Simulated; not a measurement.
# Al2O3: Ta on a Al site, part 2 of 3

What does Ta on a Al site do to the electrons of Al2O3 (R3m host)? The defect is relaxed in a supercell and its densities are compared with the perfect crystal's.

DFT PBE, scalar-relativistic, plane waves, PAW. The steps go on from the part before.

**4. The neutral defect**

The input, input.yaml:

```yaml
crystal:
  lattice:
    - [-3.001686, -5.199075, -1.0e-06]
    - [7.504216, -2.599537, 0.0]
    - [0.0, 1.733025, 11.533428]
  atoms:
    - { symbol: Ta, position: [0.3340898719, 0.1341436701, 0.2018380404], spin: 0.73 }
    - { symbol: Al, position: [0.836736034, 0.1354925004, 0.2114616046] }
    - { symbol: Al, position: [0.6754614566, 0.4729728398, 0.2116259939] }
    - { symbol: Al, position: [0.7528577174, 0.3012463579, 0.7110119986] }
    - { symbol: Al, position: [0.1672206549, 0.4750910002, 0.212162676] }
    - { symbol: Al, position: [0.2528754212, 0.3008601362, 0.7101348899] }
    - { symbol: Al, position: [-0.0025620703, 0.7962987424, 0.2100804298] }
    - { symbol: Al, position: [0.086536078, 0.6345764013, 0.7113947958] }
    - { symbol: Al, position: [0.5053015992, 0.7942291174, 0.209961876] }
    - { symbol: Al, position: [0.5862724167, 0.6347671797, 0.7110112661] }
    - { symbol: Al, position: [0.4194976842, 0.9679172559, 0.710739287] }
    - { symbol: Al, position: [0.9198183043, 0.9679077751, 0.7108437539] }
    - { symbol: Al, position: [0.1270121417, 0.0508731408, 0.4613820843] }
    - { symbol: Al, position: [0.6289000847, 0.0504695672, 0.4612706329] }
    - { symbol: Al, position: [0.4617717511, 0.3856330244, 0.4613752335] }
    - { symbol: Al, position: [0.543807441, 0.2177133492, 0.9582597092] }
    - { symbol: Al, position: [0.961362945, 0.3853528703, 0.4617817586] }
    - { symbol: Al, position: [0.0445335578, 0.2179952265, 0.9589167888] }
    - { symbol: Al, position: [0.7949139187, 0.7181001613, 0.4615382852] }
    - { symbol: Al, position: [0.8775324066, 0.5506563327, 0.9587913012] }
    - { symbol: Al, position: [0.2942124931, 0.7173183053, 0.4611086279] }
    - { symbol: Al, position: [0.3778830826, 0.5518458338, 0.9596742841] }
    - { symbol: Al, position: [0.2110113126, 0.8845740369, 0.9598432538] }
    - { symbol: Al, position: [0.7111825801, 0.8834706492, 0.9602860575] }
    - { symbol: O, position: [0.4035609518, 0.1612775143, 0.4520001488] }
    - { symbol: O, position: [0.905149043, 0.162765208, 0.45899896] }
    - { symbol: O, position: [0.7390988982, 0.4962760336, 0.4610791691] }
    - { symbol: O, position: [0.8201495574, 0.328679376, 0.9514569794] }
    - { symbol: O, position: [0.2390243201, 0.4954212429, 0.4613360996] }
    - { symbol: O, position: [0.3222108122, 0.3298594394, 0.958873383] }
    - { symbol: O, position: [0.0719786344, 0.828597358, 0.4592346923] }
    - { symbol: O, position: [0.1530527383, 0.6605563816, 0.953489106] }
    - { symbol: O, position: [0.5713317561, 0.8280968041, 0.4588981768] }
    - { symbol: O, position: [0.6548819138, 0.6609162804, 0.9560554555] }
    - { symbol: O, position: [0.4897316138, 0.995337482, 0.9599304579] }
    - { symbol: O, position: [0.9881022881, 0.9956869305, 0.9598550274] }
    - { symbol: O, position: [0.1756157701, 0.07009817, 0.625957195] }
    - { symbol: O, position: [0.6726172147, 0.0703226426, 0.6265543417] }
    - { symbol: O, position: [0.5067260853, 0.4001107772, 0.6267032112] }
    - { symbol: O, position: [0.6162288182, 0.2491716901, 0.1254479372], spin: 0.2 }
    - { symbol: O, position: [0.0073881408, 0.4023892958, 0.6279047886] }
    - { symbol: O, position: [0.0714354578, 0.2504067046, 0.1258134333], spin: 0.2 }
    - { symbol: O, position: [0.8412873988, 0.7381129139, 0.6275467962] }
    - { symbol: O, position: [0.9234926697, 0.5707655307, 0.1263324343] }
    - { symbol: O, position: [0.3411884946, 0.7369639929, 0.6278321827] }
    - { symbol: O, position: [0.4251542914, 0.5708568557, 0.1256295138] }
    - { symbol: O, position: [0.2515005973, 0.879329158, 0.1253443825], spin: 0.2 }
    - { symbol: O, position: [0.756664895, 0.899255896, 0.1248493039] }
    - { symbol: O, position: [0.0619826886, 0.0235390492, 0.290812125], spin: 0.2 }
    - { symbol: O, position: [0.5949962405, 0.0220886026, 0.2905189967], spin: 0.2 }
    - { symbol: O, position: [0.4186396986, 0.3847377862, 0.2918575484], spin: 0.2 }
    - { symbol: O, position: [0.4950758245, 0.1974811401, 0.7903066441] }
    - { symbol: O, position: [0.91543305, 0.369290086, 0.2949400645] }
    - { symbol: O, position: [0.9985945162, 0.1971878869, 0.7899066962] }
    - { symbol: O, position: [0.7487750877, 0.6973811142, 0.291580785] }
    - { symbol: O, position: [0.8291953068, 0.5330524326, 0.7887998325] }
    - { symbol: O, position: [0.2458933426, 0.6986492, 0.2931426356] }
    - { symbol: O, position: [0.3315171925, 0.531369069, 0.7898658676] }
    - { symbol: O, position: [0.1645974979, 0.8674176755, 0.790816431] }
    - { symbol: O, position: [0.6643661621, 0.8669225772, 0.7909608625] }
magnetization:
  spin_polarized: true
basis:
  ecutwfc: 420
  fft_grid_basis: typed
kpoints:
  mp_grid: { grid: [2, 2, 1] }
hamiltonian:
  xc: pbe
  pseudopotentials: { kind: paw }
scf:
  occupations: { method: gaussian, width: 0.05 }
output:
  forces: true
  stress: false
  eigenvalues: true
  bader: true
  write_density: true
  volumetric_format: npy
  populations: true
```

The run is started by

```
$ dft run input.yaml --threads 4 --pin off --max-ram 10240MiB --backend cpu --events-out ev --progress --plain --runs-dir out
```

The program printed:

```text
Warning: RAYON_NUM_THREADS=4 ignored (pool sized by the plan → 4); use --threads N
Engine: dft, aarch64-unknown-linux-gnu
Pseudopotentials: kind: paw
Pseudopotential: Ta, paw, valence charge 13, recommended cutoff 420 eV (normal), Ta.paw
Pseudopotential: Al, paw, valence charge 3, recommended cutoff 420 eV (normal), Al.paw
Pseudopotential: O, paw, valence charge 6, recommended cutoff 420 eV (normal), O.paw
Functional definition: PBE
  parameter kappa = 0.804
  parameter beta = 0.06672455060314922
  exchange = pbe_x(kappa = kappa, mu = beta*pi^2/3)
  correlation = pbe_c(beta = beta)
Crystal: 60 atoms, lattice volume = 539.972 Å³
Basis set: ecut = 420 eV, 10503 PW (Γ), exchange–correlation on 90×108×160 points (8 copies of the dense FFT grid, shifted against one another)
Bands: 210, of which v1, the nominal top of the filled ones, is band 149 counted from 1 (148 counted from 0)
Symmetry: 1 space group operations
Space group: P1 (ITA 1), of the structure as read, at distance tolerance 8.1e-5 Å
Magnetic group: BNS 1.1 (UNI 1), of the structure as read, at distance tolerance 8.1e-5 Å
k-points: 4
Non-local potential: Ta, projectors of the file, l = 0: 3, l = 1: 2, l = 2: 2, l = 3: 1
Non-local potential: Al, projectors of the file, l = 0: 2, l = 1: 2, l = 2: 1
Non-local potential: O, projectors of the file, l = 0: 2, l = 1: 2, l = 2: 1
PAW form: soft (Blöchl's): semilocal exchange-correlation on the pseudo side does not see the compensation charge
PAW one-centre angular grid: Ta, 590 points (default); XC on 64 Gauss nodes
PAW one-centre angular grid: Al, 110 points (default); XC on 64 Gauss nodes
PAW one-centre angular grid: O, 110 points (default); XC on 64 Gauss nodes
Initial density: superposition of atomic densities (chi_scale 0.1, normalization cell, long waves kept (reshape's long-wave potential 0.78 eV rms))
Starting moments: Σ|m| = 1.93 μB on 7 of 60 sites
Initial wavefunctions: pseudopotential atomic-orbital guess
Functional: x = pbe(κ = 0.804, μ = 0.2195149727645171), c = pbe(β = 0.06672455060314922)
SCF iter   1: F=—  HF=-42808.527667 eV  |F-HF|=—  |Δ(HF+E_count)|=         —  Δρ=6.46e-2 (↑6.46e-2 ↓6.19e-2)  dr2=9.46e1  dr2_m=5.13e-1  M=2.000 μB ∫|m|=2.033 μB  β_m=0.30  ethr=3.10e-3  ⟨swp⟩=5.9  Hψ=7162  notcnv=0  defer=289
Mixer restart at iter 1: flushing history
preconditioner: auto → Resta (q_TF=auto, 2.471 Å⁻¹)  ε∞=3.5  [insulator: Δε(μ)=0.087 eV  Ē_g=17.209 eV  σ=0.050 eV  W_gap=0.62  n_scr=140 (ndim 8)  ℏωp=27.2 eV  f_vac=0.000  D(μ)=8.11/eV (n_scr^D=42)  ε∞_Penn≈3.5]
spin=Collinear: Resta preconditioning applied to the charge; magnetization (m = ρ↑ − ρ↓) channel mixes plain (no charge-response kernel on spin).
SCF iter   2: F=—  HF=-42796.749330 eV  |F-HF|=—  |Δ(HF+E_count)|=    1.18e1  Δρ=3.23e-2 (↑3.23e-2 ↓3.14e-2)  dr2=2.71e1  dr2_m=2.55e-1  M=2.000 μB ∫|m|=2.043 μB  β_m=0.44  ethr=3.10e-3  ⟨swp⟩=3.0  Hψ=3196  notcnv=0  defer=442
[... 1 line left out ...]
spin=Collinear: Kerker preconditioning applied to the charge; magnetization (m = ρ↑ − ρ↓) channel mixes plain (no charge-response kernel on spin).
[... 15 lines left out ...]
SCF iter  18: F=—  HF=-42802.329208 eV  |F-HF|=—  |Δ(HF+E_count)|=   3.29e-7  Δρ=5.27e-6 (↑5.27e-6 ↓5.04e-6)  dr2=8.19e-7  dr2_m=2.30e-9  M=2.000 μB ∫|m|=2.084 μB  β_m=0.91  ethr=6.91e-10  ⟨swp⟩=2.9  Hψ=2683  notcnv=0  defer=435
SCF iter  19: F=—  HF=-42802.329208 eV  |F-HF|=—  |Δ(HF+E_count)|=   1.72e-7  Δρ=2.41e-6 (↑2.41e-6 ↓2.22e-6)  dr2=2.10e-7  dr2_m=1.16e-9  M=2.000 μB ∫|m|=2.084 μB  β_m=0.86  ethr=2.75e-10  ⟨swp⟩=2.2  Hψ=2752  notcnv=0  defer=435
SCF iter  20: F=-42802.329208 eV  HF=-42802.329208 eV  |F-HF|=3.00e-8  |Δ(HF+E_count)|=   5.51e-8  Δρ=9.96e-7 (↑9.96e-7 ↓8.35e-7)  dr2=3.76e-8  dr2_m=3.11e-10  M=2.000 μB ∫|m|=2.084 μB  ethr=3.36e-11  ⟨swp⟩=19.1  Hψ=10904  notcnv=0
SCF 1 converged in 20 iterations: F = -42802.329208 eV  dr2 = 3.76e-8
SCF converged after 20 iterations
Magnetization: 2.0000 μB (150.0000 up, 148.0000 down)
Absolute magnetization: 2.0897 μB (∫|ρ↑−ρ↓|, with the PAW one-centre terms)
[... 98 lines left out ...]
     9     Al      1.7393     0.0006
    10     Al      1.7411     0.0003
    11     Al      1.7410     0.0005
    12     Al      1.6676     0.0021
    13     Al      1.6675     0.0020
    14     Al      1.6690     0.0019
    15     Al      1.6771     0.0186
    16     Al      1.6675     0.0010
    17     Al      1.6773     0.0186
    18     Al      1.6595     0.0006
    19     Al      1.6592     0.0018
    20     Al      1.6635     0.0009
    21     Al      1.6629     0.0024
    22     Al      1.6796     0.0184
    23     Al      1.6668     0.0035
    24      O      6.8440     0.0123
    25      O      6.8493    -0.0000
    26      O      6.8506     0.0001
    27      O      6.8485     0.0010
    28      O      6.8510     0.0002
    29      O      6.8502     0.0100
    30      O      6.8495     0.0001
    31      O      6.8481     0.0008
    32      O      6.8492     0.0000
    33      O      6.8497     0.0006
    34      O      6.8491     0.0105
    35      O      6.8491     0.0109
    36      O      6.7779     0.0003
    37      O      6.7770     0.0004
    38      O      6.7776     0.0004
    39      O      6.7339     0.0078
    40      O      6.7771     0.0001
    41      O      6.7348     0.0085
    42      O      6.7757     0.0002
    43      O      6.7813     0.0008
    44      O      6.7754     0.0002
    45      O      6.7809     0.0014
    46      O      6.7408     0.0128
    47      O      6.7813     0.0022
    48      O      6.7520     0.0040
    49      O      6.7524     0.0048
    50      O      6.7568     0.0085
    51      O      6.7905     0.0002
    52      O      6.7919     0.0044
    53      O      6.7895     0.0004
    54      O      6.7928     0.0006
    55      O      6.7905     0.0001
    56      O      6.7919     0.0024
    57      O      6.7893     0.0006
    58      O      6.7894     0.0003
    59      O      6.7887     0.0014
  spilling = 0.007522 (of n_electrons = 298.000000)
--- Bader charges: 60 sites ---
  site symbol  charge [e]  shift [e]    m [muB]
     0     Ta      2.0662     0.0018     1.4541
     1     Al      2.5296     0.0015     0.0089
     2     Al      2.5351     0.0015     0.0038
     3     Al      2.5328     0.0015     0.0001
     4     Al      2.5343     0.0015     0.0040
     5     Al      2.5333     0.0014     0.0001
     6     Al      2.5354     0.0015     0.0038
     7     Al      2.5316     0.0014     0.0001
     8     Al      2.5346     0.0015     0.0039
     9     Al      2.5314     0.0014     0.0002
    10     Al      2.5331     0.0014     0.0001
    11     Al      2.5320     0.0014     0.0002
    12     Al      2.5474     0.0024     0.0011
    13     Al      2.5473     0.0024     0.0010
    14     Al      2.5477     0.0025     0.0010
    15     Al      2.5479     0.0024     0.0034
    16     Al      2.5482     0.0025     0.0003
    17     Al      2.5476     0.0024     0.0034
    18     Al      2.5484     0.0025     0.0001
    19     Al      2.5480     0.0025     0.0002
    20     Al      2.5483     0.0025     0.0002
    21     Al      2.5473     0.0025     0.0012
    22     Al      2.5474     0.0024     0.0033
    23     Al      2.5467     0.0025     0.0023
    24      O     -1.7082     0.0018     0.0233
    25      O     -1.7040     0.0021     0.0013
    26      O     -1.7050     0.0021     0.0010
    27      O     -1.7018     0.0021     0.0030
    28      O     -1.7054     0.0021     0.0011
    29      O     -1.7208     0.0021     0.0292
    30      O     -1.7041     0.0021     0.0008
    31      O     -1.7047     0.0020     0.0021
    32      O     -1.7042     0.0021     0.0007
    33      O     -1.7076     0.0021     0.0016
    34      O     -1.7220     0.0021     0.0306
    35      O     -1.7225     0.0021     0.0315
    36      O     -1.6879     0.0009     0.0007
    37      O     -1.6879     0.0009     0.0008
    38      O     -1.6870     0.0009     0.0008
    39      O     -1.6050     0.0003     0.0641
    40      O     -1.6862     0.0010     0.0003
    41      O     -1.6044     0.0003     0.0648
    42      O     -1.6861     0.0009     0.0004
    43      O     -1.6928     0.0009     0.0036
    44      O     -1.6863     0.0009     0.0005
    45      O     -1.6862     0.0009     0.0046
    46      O     -1.6067     0.0004     0.0663
    47      O     -1.6811     0.0009     0.0070
    48      O     -1.6017     0.0005     0.0453
    49      O     -1.6010     0.0005     0.0464
    50      O     -1.6031     0.0005     0.0479
    51      O     -1.6880     0.0009     0.0004
    52      O     -1.6837     0.0009     0.0095
    53      O     -1.6878     0.0009     0.0005
    54      O     -1.6931     0.0011     0.0029
    55      O     -1.6865     0.0009     0.0003
    56      O     -1.6872     0.0010     0.0056
    57      O     -1.6867     0.0009     0.0012
    58      O     -1.6876     0.0009     0.0005
    59      O     -1.6874     0.0010     0.0023
  estimated error of the sums over rays = 5.8e-4 e
```

It took 3.6 min on 4 threads of Arm Neoverse V1, shared host; peak memory 2.4 GiB.

Spin density, up less down.

Spin density, up less down in a lattice plane of the grid's cell (edges 6.00 and 7.94 Å, at 0.202 of the third edge), which holds Ta and Al.

Values in 10⁻³ e/Å³, 12 rows by 10 columns:
```
  0.81  -0.40   1.74   3.26   0.57  -0.13   1.24   0.39   0.05   0.87
  0.48   1.45   3.32   3.82   1.98   0.42   0.72   0.16   0.05   0.64
  0.58   1.65   1.43   1.77   1.41   0.41   0.12   0.03   0.04   0.18
  0.06   0.14   0.02   0.08   0.07  -0.06  -0.01   0.05   0.03   0.01
  0.04  -0.05   0.06   0.17   0.06   0.04   0.17   0.08  -0.02   0.03
  0.04   0.38   0.55   1.03   0.70   1.07   0.63   0.45   0.20  -0.04
  1.11   2.18   0.56   0.32   0.24   0.34   0.38   1.79   1.22   0.06
  2.26   3.43   0.01  10.65  17.13   5.43  -0.40   3.60   1.47   0.47
  3.11   1.45  34.47 141.07 154.30  51.59   4.34   2.64   3.58   3.73
 -0.78  15.82 152.84 184.97 203.84 116.60  10.03  -0.27   1.96   1.79
  0.54  30.75 191.24 212.47 245.37  65.85   5.91   0.35   1.37   0.96
  0.66  12.47  53.66 102.04  58.35  11.55   0.62   0.69   1.46   0.69
```
Columns run along the first of these edges and rows up along the second, over one cell in 10 and 12 even steps from the bottom left corner. Atoms in the plane (fractional): Ta at (0.33, 0.13), Al at (0.84, 0.14), Al at (0.68, 0.47), Al at (0.17, 0.48), Al at (1.00, 0.80), Al at (0.51, 0.79).

*What does the spin density show?*

The supercell carries 2.0 μB. The unpaired spin is localised: about 90 % lies on the atoms within 3.2 Å of the site, which are 20 % of all atoms; mostly on the Ta atom at the site (65 %).

Density of the defect cell less that of the perfect one in a lattice plane of the grid's cell (edges 6.00 and 7.94 Å, at 0.202 of the third edge), which holds Ta and Al.

Values in e/Å³, 12 rows by 10 columns:
```
 0.01  0.00 -0.04 -0.07 -0.02  0.01  0.01 -0.03 -0.05 -0.01
 0.00  0.02  0.06  0.07  0.02  0.00  0.00  0.00  0.00  0.00
 0.00  0.00 -0.01 -0.01  0.00 -0.01 -0.01  0.00  0.00 -0.01
 0.01  0.00 -0.03 -0.02  0.00  0.01  0.01  0.00  0.01  0.01
 0.00  0.00 -0.01  0.00 -0.02 -0.01  0.00  0.00  0.01  0.01
 0.00 -0.01  0.00  0.00 -0.02 -0.01  0.00  0.00 -0.01  0.00
-0.02  0.02  0.02  0.01  0.02  0.01  0.01  0.01 -0.01 -0.03
 0.01  0.06  0.00 -0.01 -0.01 -0.01  0.01  0.05 -0.02 -0.06
 0.06 -0.02 -0.02  0.56  0.74  0.03 -0.05  0.06  0.01  0.00
 0.00 -0.04  0.93  4.22  4.20  0.38 -0.04  0.00  0.00  0.01
 0.01  0.02  1.33  4.31  3.11  0.12  0.00  0.01  0.00  0.00
 0.03  0.00  0.07  0.19  0.07  0.00  0.03  0.00 -0.03  0.00
```
Columns run along the first of these edges and rows up along the second, over one cell in 10 and 12 even steps from the bottom left corner. Atoms in the plane (fractional): Ta at (0.33, 0.13), Al at (0.84, 0.14), Al at (0.68, 0.47), Al at (0.17, 0.48), Al at (1.00, 0.80), Al at (0.51, 0.79).

**5. Energy-resolved densities of the defect cell**

Edit input.yaml of step 4 so:

```diff
@@ -7,3 +7,3 @@
     - { symbol: Ta, position: [0.3340898719, 0.1341436701, 0.2018380404], spin: 0.73 }
-    - { symbol: Al, position: [0.836736034, 0.1354925004, 0.2114616046] }
+    - { symbol: Al, position: [0.836736034, 0.1354925004, 0.2114616046], spin: 0.01 }
     - { symbol: Al, position: [0.6754614566, 0.4729728398, 0.2116259939] }
@@ -30,3 +30,3 @@
     - { symbol: Al, position: [0.7111825801, 0.8834706492, 0.9602860575] }
-    - { symbol: O, position: [0.4035609518, 0.1612775143, 0.4520001488] }
+    - { symbol: O, position: [0.4035609518, 0.1612775143, 0.4520001488], spin: 0.01 }
     - { symbol: O, position: [0.905149043, 0.162765208, 0.45899896] }
@@ -35,3 +35,3 @@
     - { symbol: O, position: [0.2390243201, 0.4954212429, 0.4613360996] }
-    - { symbol: O, position: [0.3222108122, 0.3298594394, 0.958873383] }
+    - { symbol: O, position: [0.3222108122, 0.3298594394, 0.958873383], spin: 0.01 }
     - { symbol: O, position: [0.0719786344, 0.828597358, 0.4592346923] }
@@ -40,4 +40,4 @@
     - { symbol: O, position: [0.6548819138, 0.6609162804, 0.9560554555] }
-    - { symbol: O, position: [0.4897316138, 0.995337482, 0.9599304579] }
-    - { symbol: O, position: [0.9881022881, 0.9956869305, 0.9598550274] }
+    - { symbol: O, position: [0.4897316138, 0.995337482, 0.9599304579], spin: 0.01 }
+    - { symbol: O, position: [0.9881022881, 0.9956869305, 0.9598550274], spin: 0.01 }
     - { symbol: O, position: [0.1756157701, 0.07009817, 0.625957195] }
@@ -45,5 +45,5 @@
     - { symbol: O, position: [0.5067260853, 0.4001107772, 0.6267032112] }
-    - { symbol: O, position: [0.6162288182, 0.2491716901, 0.1254479372], spin: 0.2 }
+    - { symbol: O, position: [0.6162288182, 0.2491716901, 0.1254479372], spin: 0.01 }
     - { symbol: O, position: [0.0073881408, 0.4023892958, 0.6279047886] }
-    - { symbol: O, position: [0.0714354578, 0.2504067046, 0.1258134333], spin: 0.2 }
+    - { symbol: O, position: [0.0714354578, 0.2504067046, 0.1258134333], spin: 0.01 }
     - { symbol: O, position: [0.8412873988, 0.7381129139, 0.6275467962] }
@@ -52,7 +52,7 @@
     - { symbol: O, position: [0.4251542914, 0.5708568557, 0.1256295138] }
-    - { symbol: O, position: [0.2515005973, 0.879329158, 0.1253443825], spin: 0.2 }
+    - { symbol: O, position: [0.2515005973, 0.879329158, 0.1253443825], spin: 0.01 }
     - { symbol: O, position: [0.756664895, 0.899255896, 0.1248493039] }
-    - { symbol: O, position: [0.0619826886, 0.0235390492, 0.290812125], spin: 0.2 }
-    - { symbol: O, position: [0.5949962405, 0.0220886026, 0.2905189967], spin: 0.2 }
-    - { symbol: O, position: [0.4186396986, 0.3847377862, 0.2918575484], spin: 0.2 }
+    - { symbol: O, position: [0.0619826886, 0.0235390492, 0.290812125], spin: 0.01 }
+    - { symbol: O, position: [0.5949962405, 0.0220886026, 0.2905189967], spin: 0.01 }
+    - { symbol: O, position: [0.4186396986, 0.3847377862, 0.2918575484], spin: 0.01 }
     - { symbol: O, position: [0.4950758245, 0.1974811401, 0.7903066441] }
@@ -78,2 +78,3 @@
   occupations: { method: gaussian, width: 0.05 }
+  n_extra_bands: 22
 output:
@@ -82,5 +83,21 @@
   eigenvalues: true
-  bader: true
-  write_density: true
+  bader: false
+  write_density: false
   volumetric_format: npy
   populations: true
+  band_densities:
+    - { e_range: [-0.25, 0.25] }
+    - { e_range: [-1.2, 0.0] }
+    - { e_range: [0.0, 1.2] }
+    - { e_range: [-0.57, -0.36] }
+  dos:
+    e_range: [-30, 8]
+    de: 0.02
+    method: { smearing: { sigma: 0.03, scheme: gaussian } }
+    projected: { site_lists: { Al: [Al], O: [O], Ta: [Ta] } }
+checkpoint:
+  read: start.run
+  write: ck
+  compress: false
+  write_wavefunctions: false
+  write_every: 100000
```

The run is started by

```
$ dft run input.yaml --threads 4 --pin off --max-ram 10240MiB --backend cpu --events-out ev --progress --plain --runs-dir out
```

The program printed (excerpt; [...] marks lines left out):

```text
Warning: the band count 171 (scf.n_extra_bands) hosts the net moment |M| = 0.8400 μB (N_el = 298) but caps the reachable moment at 2·n_bands − N_el = 44.0000 μB, below the 210 bands that the automatic rule leaves for it — a moment growing past the seed, or the majority channel's smearing [...]
Warning: checkpoint.read: spin seed differs: saved a646fa06b417…, current 7fee3cf25f5d…; the loaded state replaces the seed-built initial guess (but the starting_ns of a DFT+U solve that opens without the state's occupation matrices), so the run may converge into the producing seed's [...]
Warning: RAYON_NUM_THREADS=4 ignored (pool sized by the plan → 4); use --threads N
[...]
    50      O      6.7568     0.0085
    51      O      6.7905     0.0002
    52      O      6.7919     0.0044
    53      O      6.7895     0.0004
    54      O      6.7928     0.0006
    55      O      6.7905     0.0001
    56      O      6.7919     0.0024
    57      O      6.7893     0.0006
    58      O      6.7894     0.0003
    59      O      6.7887     0.0014
  spilling = 0.007522 (of n_electrons = 298.000000)
--- Band densities, each state counted as filled ---
  window                                       electrons  max residual (eV)  cut levels
  e_range: [-0.25, 0.25]             1.500000 + 0.000000             1.1e-5           0
  e_range: [-1.2, 0]                 2.000000 + 0.000000             2.2e-6           0
  e_range: [0, 1.2]                  1.250000 + 1.750000             8.3e-5           0
  e_range: [-0.57, -0.36]            1.000000 + 0.000000             1.6e-6           0
```

Run time: 21 s. Hardware: 4 threads of Arm Neoverse V1, shared host; peak memory 2.1 GiB.

A state near the Fermi level.

The state is localised: about 85 % lies on the atoms within 3.2 Å of the site, which are 20 % of all atoms; mostly on the Ta atom at the site (55 %) and three O atoms 2.2 Å from the site (15 % together).
Its character is Ta 5d (70 %) and O 2p (15 %).
The window holds 1 spin-orbital, filled, all of one spin.
The perfect supercell's gap is 4.3 eV at this level.

(Part 2 of 3 ends here.)
